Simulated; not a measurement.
# InSb3: what changed settings do, part 2 of 2

The task: vary one input for InSb3 at random, run each variation, and where one fails, undo its changes one group at a time.

DFT PBE, scalar-relativistic, plane waves, PAW for the reference; the trials change it, as their inputs show. Earlier steps stand in the parts before.

These settings were drawn at random to show what each does; none of the numbers is a converged property of the crystal.

The input of step 2, to which the differences refer:

```yaml
crystal:
  lattice:
    - [4.806367, 0.0, 0.0]
    - [0.0, 4.806367, 0.0]
    - [0.0, 0.0, 4.806367]
  atoms:
    - { symbol: In, position: [0.0, 0.0, 0.0] }
    - { symbol: Sb, position: [0.5, 0.0, 0.5] }
    - { symbol: Sb, position: [0.0, 0.5, 0.5] }
    - { symbol: Sb, position: [0.5, 0.5, 0.0] }
basis:
  ecutwfc: 420
kpoints:
  mp_grid: { grid: [6, 6, 6] }
hamiltonian:
  xc: pbe
scf:
  occupations: { method: gaussian, width: 0.1 }
output:
  forces: true
  stress: true
  eigenvalues: true
```

## 7. Trial 3, with the occupations set back

Contents of input.yaml:

```yaml
crystal:
  lattice:
    - [4.806367, 0.0, 0.0]
    - [0.0, 4.806367, 0.0]
    - [0.0, 0.0, 4.806367]
  atoms:
    - { symbol: In, position: [0.0, 0.0, 0.0] }
    - { symbol: Sb, position: [0.5, 0.0, 0.5] }
    - { symbol: Sb, position: [0.0, 0.5, 0.5] }
    - { symbol: Sb, position: [0.5, 0.5, 0.0] }
basis:
  ecutwfc: "24 Ry"
kpoints:
  mp_grid: { grid: [5, 7, 5] }
hamiltonian:
  xc: pbe
scf:
  occupations: { method: gaussian, width: 0.1 }
  max_iter: 67
output:
  forces: true
  stress: true
  eigenvalues: true
```

The run is started by

```sh
$ dft run input.yaml --threads 1 --pin off --max-ram 1331MiB --backend cpu --events-out ev --progress --plain --runs-dir out
```

What it wrote (excerpt; [...] marks lines left out):

```text
Warning: basis.ecutwfc = 326.536634951856 eV is below the records' recommended 420 eV, and the density's cutoff is lower with it unless basis.ecutrho_ratio is high enough to keep the records' density cutoff: compare with a run at a higher cutoff
Warning: crystal.symmetry: narrowed to the stabiliser of the k-point mesh — unitary ops 48 → 16; excluded 32 operations that carry a point of the 5×7×5 mesh (shift [0, 0, 0]) off the mesh (the run samples exactly the mesh kpoints.mp_grid names, as under crystal.symmetry.detect: false, and [...]
Warning: RAYON_NUM_THREADS=1 ignored (pool sized by the plan → 1); use --threads N
[...]
Pseudopotentials: kind: paw
Pseudopotential: In, paw, valence charge 13, recommended cutoff 420 eV (normal), In.paw
Pseudopotential: Sb, paw, valence charge 15, recommended cutoff 420 eV (normal), Sb.paw
Functional definition: PBE
[...]
Crystal: 4 atoms, lattice volume = 111.033 Å³
Basis set: ecut = 326.536634951856 eV, 1503 PW (Γ), exchange–correlation on 60×60×60 points (8 copies of the dense FFT grid, shifted against one another)
Bands: 35, of which v1, the nominal top of the filled ones, is band 29 counted from 1 (28 counted from 0)
Symmetry: 16 space group operations
k-points: 24 of 175
[...]
SCF iter   1: F=—  HF=-25050.527987 eV  |F-HF|=—  |Δ(HF+E_count)|=         —  Δρ=1.48e-3  dr2=6.56e-3  ethr=1.77e-3  ⟨swp⟩=6.5  Hψ=3372  notcnv=0
[...]
SCF iter   6: F=-25050.523625 eV  HF=-25050.523625 eV  |F-HF|=6.68e-9  |Δ(HF+E_count)|=   3.24e-7  Δρ=5.93e-6  dr2=4.94e-8  ethr=1.72e-10  ⟨swp⟩=9.1  Hψ=3712  notcnv=0
[...]
SCF converged after 6 iterations
Free energy (F): -25050.523625 eV
[...]
E sigma→0 (E₀):  -25050.518429 eV
Entropy (-TS):   -0.010392 eV (-2.598 meV/atom)
Fermi energy:    10.828632 eV
[...]
--- Forces (eV/Å), atoms counted from 1 ---
  atom   1  In     0.00000000     0.00000000     0.00000000
  atom   2  Sb     0.00000000     0.00000000    -0.00000000
  atom   3  Sb     0.00000000     0.00000000     0.00000000
  atom   4  Sb     0.00000000     0.00000000     0.00000000
[...]
--- Stress (GPa, compression-positive) ---
        0.487200       0.000000       0.000000
        0.000000       0.154052       0.000000
        0.000000       0.000000       0.487200
  P = ⅓ Tr σ = 0.3762 GPa (3.762 kbar)
--- Band table (eV; the first three rows and the last of 24) ---
[...]
```

Wall time 1.5 s (1 thread of an x86-64 CPU, shared host); peak memory 0.41 GiB.

The run converges in 6 SCF iterations on 24 irreducible k-points: energy 12.4 meV per atom above the reference, pressure 0.38 GPa, no gap on the mesh. It warns that the cutoff lies under the recommended one; that the mesh lowers the symmetry.

## 8. Trial 4

input.yaml, as its differences from that of step 2:

```diff
@@ -17,3 +17,3 @@
 scf:
-  occupations: { method: gaussian, width: 0.1 }
+  occupations: { method: tetrahedron }
 output:
```

The run is started by

```sh
$ dft run input.yaml --threads 1 --pin off --max-ram 1331MiB --backend cpu --events-out ev --progress --plain --runs-dir out
```

What it wrote (excerpt; [...] marks lines left out):

```text
Warning: output.forces, output.stress, relax.cell or npt_langevin: where a Kohn–Sham band that disperses or a degenerate level is filled in part under the method tetrahedron, the forces or the stress that this run publishes need not agree with its energy (scf.occupations.method in the [...]
Warning: RAYON_NUM_THREADS=1 ignored (pool sized by the plan → 1); use --threads N
[...]
Pseudopotentials: kind: paw
Pseudopotential: In, paw, valence charge 13, recommended cutoff 420 eV (normal), In.paw
Pseudopotential: Sb, paw, valence charge 15, recommended cutoff 420 eV (normal), Sb.paw
Functional definition: PBE
[...]
Crystal: 4 atoms, lattice volume = 111.033 Å³
Basis set: ecut = 420 eV, 2109 PW (Γ), exchange–correlation on 72×72×72 points (8 copies of the dense FFT grid, shifted against one another)
Bands: 35, of which v1, the nominal top of the filled ones, is band 29 counted from 1 (28 counted from 0)
Symmetry: 48 space group operations
Space group: Pm-3m (ITA 221), of the structure as read, at distance tolerance 4.8e-5 Å
k-points: 20 of 216
[...]
SCF iter   7: F=-25050.599441 eV  HF=-25050.599441 eV  |F-HF|=1.28e-8  |Δ(HF+E_count)|=   2.29e-6  Δρ=4.10e-6  dr2=2.69e-8  ethr=1.72e-10  ⟨swp⟩=4.5  Hψ=3123  notcnv=0
[...]
SCF converged after 7 iterations
Stability not checked: this state was not tested for a lower state beside it, because cold or Methfessel-Paxton smearing, or corrected tetrahedra, fill the levels in a way that the test cannot read (fill_not_monotonic; see scf.lower_state_search)
Free energy (F): -25050.599441 eV
[...]
E sigma→0 (E₀):  -25050.599441 eV
Entropy (-TS):   -0.000751 eV (-0.188 meV/atom)
Fermi energy:    10.854371 eV
[...]
--- Forces (eV/Å), atoms counted from 1 ---
  atom   1  In    -0.00000000     0.00000000    -0.00000000
  atom   2  Sb     0.00000000    -0.00000000     0.00000000
  atom   3  Sb     0.00000000    -0.00000000    -0.00000000
  atom   4  Sb     0.00000000    -0.00000000     0.00000000
[...]
--- Stress (GPa, compression-positive) ---
        0.056382       0.000000       0.000000
       -0.000000       0.056382       0.000000
        0.000000       0.000000       0.056382
  P = ⅓ Tr σ = 0.0564 GPa (0.564 kbar)
--- Band table (eV; the first three rows and the last of 20) ---
[...]
```

It took 2 s on 1 thread of an x86-64 CPU, shared host; peak memory 0.43 GiB.

The run converges in 7 SCF iterations on 20 irreducible k-points: energy 7.83 meV per atom below the reference, pressure 0.06 GPa, no gap on the mesh. It warns that forces and stress under tetrahedra may miss the energy's slope.

## 9. Trial 5

Contents of input.yaml:

```yaml
crystal:
  lattice:
    - [4.806367, 0.0, 0.0]
    - [0.0, 4.806367, 0.0]
    - [0.0, 0.0, 4.806367]
  atoms:
    - { symbol: In, position: [0.764, 0.472, 0.409] }
    - { symbol: Sb, position: [1.264, 0.472, 0.909] }
    - { symbol: Sb, position: [0.764, 0.972, 0.909] }
    - { symbol: Sb, position: [1.264, 0.972, 0.409] }
basis:
  ecutwfc: 550
kpoints:
  mp_grid: { grid: [6, 6, 6] }
hamiltonian:
  xc: pbesol
scf:
  occupations: { method: fermi_dirac, width: 0.0078 }
output:
  forces: true
  stress: true
  eigenvalues: true
```

The run is started by

```sh
$ dft run input.yaml --threads 1 --pin off --max-ram 1331MiB --backend cpu --events-out ev --progress --plain --runs-dir out
```

What it wrote (excerpt; [...] marks lines left out):

```text
[...]
SCF converged after 7 iterations
Free energy (F): -24748.999409 eV
[...]
E sigma→0 (E₀):  -24748.998823 eV
Entropy (-TS):   -0.001172 eV (-0.293 meV/atom)
Fermi energy:    10.623627 eV
[...]
--- Forces (eV/Å), atoms counted from 1 ---
  atom   1  In    -0.00000000     0.00000000     0.00000000
  atom   2  Sb     0.00000000     0.00000000    -0.00000000
  atom   3  Sb     0.00000000     0.00000000     0.00000000
  atom   4  Sb     0.00000000     0.00000000    -0.00000000
[...]
--- Stress (GPa, compression-positive) ---
       -2.683184      -0.000000       0.000000
       -0.000000      -2.683184      -0.000000
        0.000000       0.000000      -2.683184
  P = ⅓ Tr σ = -2.6832 GPa (-26.832 kbar)
--- Band table (eV; the first three rows and the last of 20) ---
[...]
```

Run time: 3.1 s. Hardware: 1 thread of an x86-64 CPU, shared host; peak memory 0.49 GiB.

The run converges in 7 SCF iterations on 20 irreducible k-points: pressure -2.68 GPa, no gap on the mesh.

## 10. Results

The summary covers parts 1 to 2.

```
trial                                                               keys drawn  first outcome         set back  last run, energy against the reference (per atom)  its CPU time
    1                                          the band count, the occupations      converged             none                                           38.4 meV         2.5 s
    2                                                   the charge, the solver        refused       the solver                                                n/a         2.1 s
    3                   the wavefunction cutoff, the k-points, the occupations  not converged  the occupations                                           12.4 meV         1.5 s
    4                                                          the occupations      converged             none                                          -7.83 meV           2 s
    5  the structure, the wavefunction cutoff, the occupations, the functional      converged             none                                                n/a         3.1 s
```

Of the 5 drawn inputs in this table 3 converged at once. Energies (at zero smearing) are compared only where functional, U, dispersion, potentials, charge, fields and number of atoms are the reference's. The inputs are trials, many of them unsound on purpose. Their numbers show the effect of the settings and aren't properties of the material.
